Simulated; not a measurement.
# WSi (singlet): wave-function methods side by side at distance W1–Si2 = 5.797 Å, def2-SVP

Aim: climb from Hartree-Fock through coupled cluster and multireference methods for WSi (singlet) at one geometry and basis, and see what each rung misses.

Method: def2-SVP, core rule «outside noble gas», up to 9 orbitals frozen; program: unnamed code, Gaussian basis.

The runs, in order: UHF; CCSD(T) on RHF; CISD; CCSDT(Q) on RHF; CASSCF and MRCISD+Q, 2 electrons in 2 orbitals; CASSCF and NEVPT2, 2 electrons in 2 orbitals; CASSCF and MRCISD+Q, 10 electrons in 10 orbitals; CASSCF and NEVPT4(SD), 10 electrons in 10 orbitals; CASSCF and NEVPT2, 10 electrons in 10 orbitals.

10 further runs of the same task are left out: 4 for a known fault of the program, 6 that didn't finish.

## 1. The geometry

The geometry derives from a PBE0/def2-TZVP stationary point (not a proven minimum). One bond is set to the value named and the two fragments are kept rigid. No spin-orbit coupling is included. Elements past krypton take def2 core potentials.

2 atoms, charge 0, spin multiplicity 1.

Atoms are counted from 1 here; the program's logs count them from 0.

No contacts short enough for the rule that draws bonds.

In the tables R marks a restricted determinant and U an unrestricted one; 'pair' is the active space of 2 electrons in 2 orbitals; 'valence' is the active space of 10 electrons in 10 orbitals; energies count from the table's Hartree-Fock row.

## 2. UHF

File in.yaml:

```yaml
crystal:
  periodic: [false, false, false]
  atoms:
    - {symbol: W, position_ang: [0.000000, 0.000000, 0.000000]}
    - {symbol: Si, position_ang: [0.000000, 0.000000, 5.797000]}
basis:
  gaussian: {orbitals: def2-SVP}
magnetization: {spin_polarized: true, initial_magnetization: 0}
hamiltonian: {xc: hf}
output: {orbitals: {seedname: orbitals}}
```

On the command line:

```console
$ dft run in.yaml --threads 1 --pin off --events-out ev --progress --plain --max-ram 8192MiB --backend cpu
```

The log of the run, cut to the lines that bear on the results:

```text
Functional definition: HF
  name "HF"
  cite "Fock, Z. Phys. 61, 126 (1930) doi:10.1007/BF01340294"
  parent pbe
[...]
483 factors; integrals over basis functions are off by at most 2.3e-4 eV
[...]
mean field -9660.50375735 eV, -355.0169649581 hartree, gradient 2.6e-6 eV, S^2 3.485147; 35 other end points of the search recorded, 0 dependent functions left out
reference -9660.50375735 eV, -355.0169649581 hartree; 14, 14 occupied and 36, 36 virtual orbitals, 483 factors
Total energy: -9660.50375735 eV, -355.0169649581 hartree
```

Wall time 44 s (1 thread of AMD EPYC 7R13, shared host).

From the report: ⟨S²⟩ of the determinant 3.485 (pure singlet: 0.00). The determinant is far from a pure spin state, so its energy mixes those of several spin states (harmless only where they are near-degenerate, as at dissociation).

The unrestricted solution breaks the spin symmetry, so the restricted determinant is unstable here.

## 3. CCSD(T) on RHF

File in.yaml:

```yaml
crystal:
  periodic: [false, false, false]
  atoms:
    - {symbol: W, position_ang: [0.000000, 0.000000, 0.000000]}
    - {symbol: Si, position_ang: [0.000000, 0.000000, 5.797000]}
basis:
  gaussian: {orbitals: def2-SVP}
magnetization: {spin_polarized: false}
correlation: {method: ccsd_t, electrons: outside_noble_gas}
```

The command is unchanged.

The log of the run, cut to the lines that bear on the results:

```text
Functional definition: HF
  name "HF"
  cite "Fock, Z. Phys. 61, 126 (1930) doi:10.1007/BF01340294"
  parent pbe
[...]
483 factors; integrals over basis functions are off by at most 2.3e-4 eV
[...]
mean field -9656.88747396 eV, -354.8840689947 hartree, gradient 1.8e-9 eV, S^2 0.000000; 44 other end points of the search recorded, 0 dependent functions left out; unrestricted orbitals would lower it
[...]
determinant -9656.88747396 eV, -354.8840689947 hartree, with singles and doubles -9661.99847408 eV, -355.0718947845 hartree
determinant -9656.88472381 eV, -354.8839679283 hartree, with singles and doubles -9661.99649326 eV, -355.0718219907 hartree
determinant -9656.87641078 eV, -354.8836624301 hartree, with singles and doubles -9661.99047507 eV, -355.0716008266 hartree
determinant -9656.86268494 eV, -354.8831580148 hartree, with singles and doubles -9661.98042680 eV, -355.0712315594 hartree
[...]
determinant -9656.85784775 eV, -354.8829802515 hartree, with singles and doubles -9662.02430817 eV, -355.0728441698 hartree
determinant -9656.13987223 eV, -354.8565951376 hartree, with singles and doubles -9661.50776534 eV, -355.0538615712 hartree
determinant -9656.13100329 eV, -354.8562692103 hartree, with singles and doubles -9661.50589372 eV, -355.0537927904 hartree
unrestricted determinant -9660.50375640 eV, -355.0169649230 hartree, S^2 3.4851
9 core orbitals not correlated: weight in the atoms' cores, before any rotation towards them, 1.000 or more for the frozen orbitals, at most 0.000 for the correlated occupied ones
reference -9656.88747396 eV, -354.8840689947 hartree; 5, 5 occupied and 36, 36 virtual orbitals, 483 factors
second order -3.73218539 eV of doubles, -0.00000000 eV of singles
cycle   1  -5.15622077 eV  change   -1.0e-6 eV  update   9.3e-6
perturbative correction -0.27291886 eV, -0.0100295831 hartree
WARN: in the space of 8 natural orbitals, full CI finds another state of this spin 1.614 eV below this run's state, or below the method's energy where it doesn't find this run's state
Total energy: -9662.31661359 eV, -355.0835861961 hartree
```

Wall time 60 s (1 thread of AMD EPYC 7R13, shared host).

From the report: correlation -5.4291 eV; T1 0.016; largest double amplitude 0.31. The report marks this result as in doubt.

## 4. CISD

File in.yaml:

```yaml
crystal:
  periodic: [false, false, false]
  atoms:
    - {symbol: W, position_ang: [0.000000, 0.000000, 0.000000]}
    - {symbol: Si, position_ang: [0.000000, 0.000000, 5.797000]}
basis:
  gaussian: {orbitals: def2-SVP}
correlation: {active_space: {ras: {orbitals: [5, 0, 36], electrons: 10, max_holes: 2, max_particles: 2}, fixed_orbitals: true}}
```

Same command.

The log of the run, cut to the lines that bear on the results:

```text
Functional definition: HF
  name "HF"
  cite "Fock, Z. Phys. 61, 126 (1930) doi:10.1007/BF01340294"
  parent pbe
[...]
483 factors; integrals over basis functions are off by at most 2.3e-4 eV
[...]
mean field -9656.88747396 eV, -354.8840689947 hartree, gradient 1.8e-9 eV, S^2 0.000000; 29 other end points of the search recorded, 0 dependent functions left out
reference -9656.88747396 eV, -354.8840689947 hartree; 14, 14 occupied and 36, 36 virtual orbitals, 483 factors
state -9661.28065874 eV, -355.0455155575 hartree
Total energy: -9661.28065874 eV, -355.0455155575 hartree
```

Wall time 8 s (1 thread of AMD EPYC 7R13, shared host).

From the report: 23,473 determinants.

## 5. CCSDT(Q) on RHF

File in.yaml:

```yaml
crystal:
  periodic: [false, false, false]
  atoms:
    - {symbol: W, position_ang: [0.000000, 0.000000, 0.000000]}
    - {symbol: Si, position_ang: [0.000000, 0.000000, 5.797000]}
basis:
  gaussian: {orbitals: def2-SVP}
magnetization: {spin_polarized: false}
correlation: {method: ccsdt_q, electrons: outside_noble_gas}
```

Launched as before.

The log of the run:

```text
Functional definition: HF
  name "HF"
  cite "Fock, Z. Phys. 61, 126 (1930) doi:10.1007/BF01340294"
  parent pbe
  exchange = exact_x
  correlation = 0
787 factors; integrals over basis functions are off by at most 1.7e-7 eV
mean field evaluation 1: about -9629.6145 eV, gradient 4.0e1 eV
mean field evaluation 2: about -9629.6145 eV, gradient 4.0e1 eV
mean field evaluation 4: about -9531.6716 eV, gradient 9.1e1 eV
mean field evaluation 8: about -9656.7034 eV, gradient 3.7e0 eV
mean field evaluation 16: about -9656.8847 eV, gradient 9.1e-7 eV
mean field evaluation 32: about -9656.8881 eV, gradient 6.8e-3 eV
mean field evaluation 64: about -9655.9417 eV, gradient 3.4e0 eV
mean field evaluation 96: about -9653.1855 eV, gradient 2.2e1 eV
mean field evaluation 128: about -9656.8835 eV, gradient 1.1e-1 eV
mean field evaluation 160: about -9656.8831 eV, gradient 9.0e-2 eV
mean field evaluation 192: about -9656.8847 eV, gradient 5.4e-3 eV
mean field evaluation 224: about -9656.1109 eV, gradient 2.4e-1 eV
mean field evaluation 256: about -9656.8593 eV, gradient 8.4e-2 eV
mean field evaluation 288: about -9656.8876 eV, gradient 3.7e-2 eV
mean field evaluation 320: about -9656.8871 eV, gradient 1.2e-2 eV
mean field evaluation 352: about -9656.8836 eV, gradient 2.0e-1 eV
mean field evaluation 384: about -9656.8875 eV, gradient 5.5e-3 eV
mean field evaluation 416: about -9656.8846 eV, gradient 1.7e-2 eV
mean field evaluation 448: about -9656.8847 eV, gradient 7.5e-3 eV
mean field evaluation 480: about -9656.5582 eV, gradient 3.6e0 eV
mean field evaluation 512: about -9656.8764 eV, gradient 4.2e-6 eV
mean field evaluation 544: about -9656.8768 eV, gradient 2.3e-2 eV
mean field evaluation 576: about -9656.8875 eV, gradient 4.8e-2 eV
mean field evaluation 608: about -9656.8579 eV, gradient 3.5e-2 eV
mean field evaluation 640: about -9656.8580 eV, gradient 1.2e-2 eV
mean field evaluation 672: about -9656.8593 eV, gradient 2.1e-1 eV
mean field evaluation 704: about -9656.8578 eV, gradient 1.9e-2 eV
mean field evaluation 736: about -9656.8488 eV, gradient 1.9e0 eV
mean field evaluation 768: about -9656.8845 eV, gradient 5.9e-2 eV
mean field evaluation 800: about -9656.8852 eV, gradient 6.9e-3 eV
mean field evaluation 832: about -9656.8874 eV, gradient 3.8e-2 eV
mean field evaluation 864: about -9656.8627 eV, gradient 3.5e-2 eV
mean field evaluation 896: about -9656.8579 eV, gradient 5.1e-3 eV
mean field evaluation 928: about -9656.8627 eV, gradient 5.0e-4 eV
mean field evaluation 960: about -9656.0928 eV, gradient 1.0e0 eV
mean field evaluation 992: about -9656.1043 eV, gradient 1.3e-4 eV
mean field evaluation 1024: about -9656.1296 eV, gradient 2.1e-1 eV
mean field evaluation 1056: about -9656.8602 eV, gradient 2.6e-1 eV
mean field evaluation 1088: about -9656.8579 eV, gradient 2.2e-2 eV
mean field evaluation 1120: about -9656.8847 eV, gradient 4.9e-2 eV
mean field evaluation 1152: about -9654.3786 eV, gradient 1.4e0 eV
mean field evaluation 1184: about -9654.2437 eV, gradient 9.2e-3 eV
mean field evaluation 1216: about -9656.8578 eV, gradient 7.0e-1 eV
mean field evaluation 1248: about -9656.1399 eV, gradient 3.9e-3 eV
mean field evaluation 1280: about -9656.7953 eV, gradient 8.7e-1 eV
mean field evaluation 1312: about -9656.8579 eV, gradient 9.5e-4 eV
mean field evaluation 1344: about -9656.1094 eV, gradient 3.4e-4 eV
mean field evaluation 1376: about -9656.8201 eV, gradient 2.3e0 eV
mean field evaluation 1408: about -9656.8840 eV, gradient 2.6e-1 eV
mean field evaluation 1440: about -9654.2519 eV, gradient 1.6e-1 eV
mean field evaluation 1472: about -9654.1838 eV, gradient 9.9e-1 eV
mean field evaluation 1504: about -9656.8847 eV, gradient 6.2e-3 eV
mean field evaluation 1536: about -9656.0558 eV, gradient 2.1e0 eV
mean field evaluation 1568: about -9654.3833 eV, gradient 8.1e0 eV
mean field evaluation 1600: about -9653.0737 eV, gradient 4.4e-4 eV
mean field evaluation 1632: about -9656.1388 eV, gradient 3.0e-1 eV
mean field evaluation 1664: about -9656.1094 eV, gradient 3.6e-2 eV
mean field evaluation 1696: about -9656.0823 eV, gradient 1.7e0 eV
mean field evaluation 1728: about -9653.0309 eV, gradient 1.9e-3 eV
mean field evaluation 1760: about -9656.1336 eV, gradient 4.4e-1 eV
mean field evaluation 1792: about -9656.1043 eV, gradient 3.2e-3 eV
mean field evaluation 1824: about -9656.0384 eV, gradient 1.9e0 eV
mean field evaluation 1856: about -9653.0737 eV, gradient 6.5e-3 eV
mean field evaluation 1888: about -9656.8632 eV, gradient 4.6e-1 eV
mean field evaluation 1920: about -9654.2182 eV, gradient 4.5e-1 eV
mean field evaluation 1952: about -9656.8607 eV, gradient 9.3e-3 eV
mean field -9656.88748906 eV, -354.8840695497 hartree, gradient 1.8e-9 eV, S^2 0.000000; 44 other end points of the search recorded, 0 dependent functions left out; unrestricted orbitals would lower it
[... 35 lines left out ...]
determinant -9656.88748906 eV, -354.8840695497 hartree, with singles and doubles -9661.99849654 eV, -355.0718956101 hartree
determinant -9656.88474034 eV, -354.8839685360 hartree, with singles and doubles -9661.99651424 eV, -355.0718227618 hartree
determinant -9656.87643174 eV, -354.8836632007 hartree, with singles and doubles -9661.99050020 eV, -355.0716017501 hartree
determinant -9656.86269571 eV, -354.8831584108 hartree, with singles and doubles -9661.98043983 eV, -355.0712320382 hartree
determinant -9656.86046967 eV, -354.8830766053 hartree, with singles and doubles -9661.98043783 eV, -355.0712319646 hartree
determinant -9656.86044534 eV, -354.8830757113 hartree, with singles and doubles -9661.98041834 eV, -355.0712312483 hartree
determinant -9656.85793350 eV, -354.8829834029 hartree, with singles and doubles -9661.97854035 eV, -355.0711622335 hartree
determinant -9656.85791026 eV, -354.8829825488 hartree, with singles and doubles -9661.97852561 eV, -355.0711616920 hartree
determinant -9656.85785760 eV, -354.8829806134 hartree, with singles and doubles -9661.97858385 eV, -355.0711638322 hartree
determinant -9656.13988872 eV, -354.8565957437 hartree, with singles and doubles -9661.45884073 eV, -355.0520636246 hartree
determinant -9656.13101858 eV, -354.8562697721 hartree, with singles and doubles -9661.45833071 eV, -355.0520448818 hartree
determinant -9656.10940769 eV, -354.8554755865 hartree, with singles and doubles -9661.44415695 eV, -355.0515240059 hartree
determinant -9656.10794775 eV, -354.8554219348 hartree, with singles and doubles -9661.44191064 eV, -355.0514414554 hartree
determinant -9656.10434957 eV, -354.8552897041 hartree, with singles and doubles -9661.44024612 eV, -355.0513802855 hartree
determinant -9654.24412445 eV, -354.7869276918 hartree, with singles and doubles -9660.95353152 eV, -355.0334938539 hartree
determinant -9654.24370908 eV, -354.7869124273 hartree, with singles and doubles -9660.93323839 eV, -355.0327480949 hartree
determinant -9654.22486390 eV, -354.7862198798 hartree, with singles and doubles -9660.92229702 eV, -355.0323460071 hartree
determinant -9654.22445521 eV, -354.7862048606 hartree, with singles and doubles -9660.95603027 eV, -355.0335856814 hartree
determinant -9654.22315532 eV, -354.7861570906 hartree, with singles and doubles -9660.92190771 eV, -355.0323317003 hartree
determinant -9656.88748906 eV, -354.8840695497 hartree, with singles and doubles -9662.04372664 eV, -355.0735577854 hartree
determinant -9656.88474034 eV, -354.8839685360 hartree, with singles and doubles -9662.04180863 eV, -355.0734872999 hartree
determinant -9656.87643174 eV, -354.8836632007 hartree, with singles and doubles -9662.03596835 eV, -355.0732726735 hartree
determinant -9656.86269571 eV, -354.8831584108 hartree, with singles and doubles -9662.02754272 eV, -355.0729630375 hartree
determinant -9656.86046967 eV, -354.8830766053 hartree, with singles and doubles -9662.02612743 eV, -355.0729110264 hartree
determinant -9656.86044534 eV, -354.8830757113 hartree, with singles and doubles -9662.02610860 eV, -355.0729103347 hartree
determinant -9656.85793350 eV, -354.8829834029 hartree, with singles and doubles -9662.02440638 eV, -355.0728477791 hartree
determinant -9656.85791026 eV, -354.8829825488 hartree, with singles and doubles -9662.02437671 eV, -355.0728466886 hartree
determinant -9656.85785760 eV, -354.8829806134 hartree, with singles and doubles -9662.02432145 eV, -355.0728446579 hartree
determinant -9656.13988872 eV, -354.8565957437 hartree, with singles and doubles -9661.50779472 eV, -355.0538626509 hartree
determinant -9656.13101858 eV, -354.8562697721 hartree, with singles and doubles -9661.50589857 eV, -355.0537929687 hartree
unrestricted determinant -9660.50374878 eV, -355.0169646430 hartree, S^2 3.4851
9 core orbitals not correlated: weight in the atoms' cores, before any rotation towards them, 1.000 or more for the frozen orbitals, at most 0.000 for the correlated occupied ones
[... 1 line left out ...]
second order -3.73223041 eV of doubles, -0.00000000 eV of singles
[... 322 lines left out ...]
the amplitudes didn't converge, or were refused; trying again from the screening CCSD amplitudes
[... 348 lines left out ...]
Error: not converged in 300 cycles: update norm 3.248e-6, energy change 6.555e-8 eV, smallest ratio of the change in the update to the step in singles and doubles: 2.6e-2
```

It took 4.2 min on 1 thread of AMD EPYC 7R13, shared host; peak memory 0.29 GiB.

The run did not converge; it gives no energy for the table.

## 6. CASSCF and MRCISD+Q, 2 electrons in 2 orbitals

Changes to in.yaml since step 5:

```diff
@@ -7,3 +7,2 @@
   gaussian: {orbitals: def2-SVP}
-magnetization: {spin_polarized: false}
-correlation: {method: ccsdt_q, electrons: outside_noble_gas}
+correlation: {method: fic_mrcisd_q, electrons: outside_noble_gas, active_space: {window: {electrons: 2, orbitals: 2}}}
```

Same command.

The log of the run, cut to the lines that bear on the results:

```text
Functional definition: HF
  name "HF"
  cite "Fock, Z. Phys. 61, 126 (1930) doi:10.1007/BF01340294"
  parent pbe
[...]
483 factors; integrals over basis functions are off by at most 2.3e-4 eV
[...]
mean field -9656.88747396 eV, -354.8840689947 hartree, gradient 1.7e-6 eV, S^2 0.000000; 28 other end points of the search recorded, 0 dependent functions left out; unrestricted orbitals would lower it
reference -9656.88472381 eV, -354.8839679283 hartree; 14, 14 occupied and 36, 36 virtual orbitals, 483 factors
state -9657.41294427 eV, -354.9033796724 hartree
contracted CI cycle   1: correlation 0.00000000 eV, 0.0000000000 hartree, residual 1.36e1 eV
contracted CI cycle   2: correlation -4.02526430 eV, -0.1479257346 hartree, residual 2.11e0 eV
contracted CI cycle   3: correlation -4.18881238 eV, -0.1539360157 hartree, residual 7.32e-1 eV
[...]
contracted CI cycle  11: correlation -4.08024798 eV, -0.1499463477 hartree, residual 7.93e-3 eV
contracted CI cycle  12: correlation -4.08025013 eV, -0.1499464264 hartree, residual 4.62e-3 eV
contracted CI cycle  13: correlation -4.08025131 eV, -0.1499464700 hartree, residual 3.89e-3 eV
contracted CI cycle  14: correlation -4.08025196 eV, -0.1499464939 hartree, residual 2.96e-3 eV
contracted CI cycle  15: correlation -4.08025232 eV, -0.1499465069 hartree, residual 1.43e-3 eV
contracted CI cycle  16: correlation -4.08025237 eV, -0.1499465091 hartree, residual 6.76e-4 eV
contracted CI cycle  17: correlation -4.08025239 eV, -0.1499465095 hartree, residual 2.71e-4 eV
state -9657.31817276 eV, -354.8998968834 hartree; corrected -9662.07336758 eV, -355.0746470701 hartree
state -9657.41294427 eV, -354.9033796724 hartree; corrected -9662.24545632 eV, -355.0809712147 hartree
the orbitals are reached from a further start. From the first start the search ends at -9657.32323553 eV, -354.9000829368 hartree
Total energy: -9662.24545632 eV, -355.0809712147 hartree
```

Wall time 31 s (1 thread of AMD EPYC 7R13, shared host).

From the report: 4 determinants; active occupations 1.00, 1.00.

## 7. CASSCF and NEVPT2, 2 electrons in 2 orbitals

File in.yaml:

```yaml
crystal:
  periodic: [false, false, false]
  atoms:
    - {symbol: W, position_ang: [0.000000, 0.000000, 0.000000]}
    - {symbol: Si, position_ang: [0.000000, 0.000000, 5.797000]}
basis:
  gaussian: {orbitals: def2-SVP}
correlation: {method: sc_nevpt2, electrons: outside_noble_gas, active_space: {window: {electrons: 2, orbitals: 2}}}
```

Launched as before.

The log of the run, cut to the lines that bear on the results:

```text
Functional definition: HF
  name "HF"
  cite "Fock, Z. Phys. 61, 126 (1930) doi:10.1007/BF01340294"
  parent pbe
[...]
483 factors; integrals over basis functions are off by at most 2.3e-4 eV
[...]
mean field -9656.88747396 eV, -354.8840689947 hartree, gradient 1.7e-6 eV, S^2 0.000000; 28 other end points of the search recorded, 0 dependent functions left out; unrestricted orbitals would lower it
reference -9656.88472381 eV, -354.8839679283 hartree; 14, 14 occupied and 36, 36 virtual orbitals, 483 factors
state -9657.41294427 eV, -354.9033796724 hartree
state -9657.41294427 eV, -354.9033796724 hartree; corrected -9661.11084541 eV, -355.0392750326 hartree
state -9657.32330314 eV, -354.9000854215 hartree
state -9657.32330314 eV, -354.9000854215 hartree; corrected -9660.68585718 eV, -355.0236570034 hartree
state -9657.41294427 eV, -354.9033796724 hartree; corrected -9661.11084541 eV, -355.0392750326 hartree
state -9657.31817276 eV, -354.8998968834 hartree
state -9657.31817276 eV, -354.8998968834 hartree; corrected -9660.68406457 eV, -355.0235911262 hartree
state -9657.41294427 eV, -354.9033796724 hartree; corrected -9661.11084541 eV, -355.0392750326 hartree
the orbitals are reached from a further start. From the first start the search ends at -9657.32323553 eV, -354.9000829368 hartree
Total energy: -9661.11084541 eV, -355.0392750326 hartree
```

Wall time 30 s (1 thread of AMD EPYC 7R13, shared host).

From the report: 4 determinants; active occupations 1.00, 1.00.

(Part 1 of 2 ends here.)
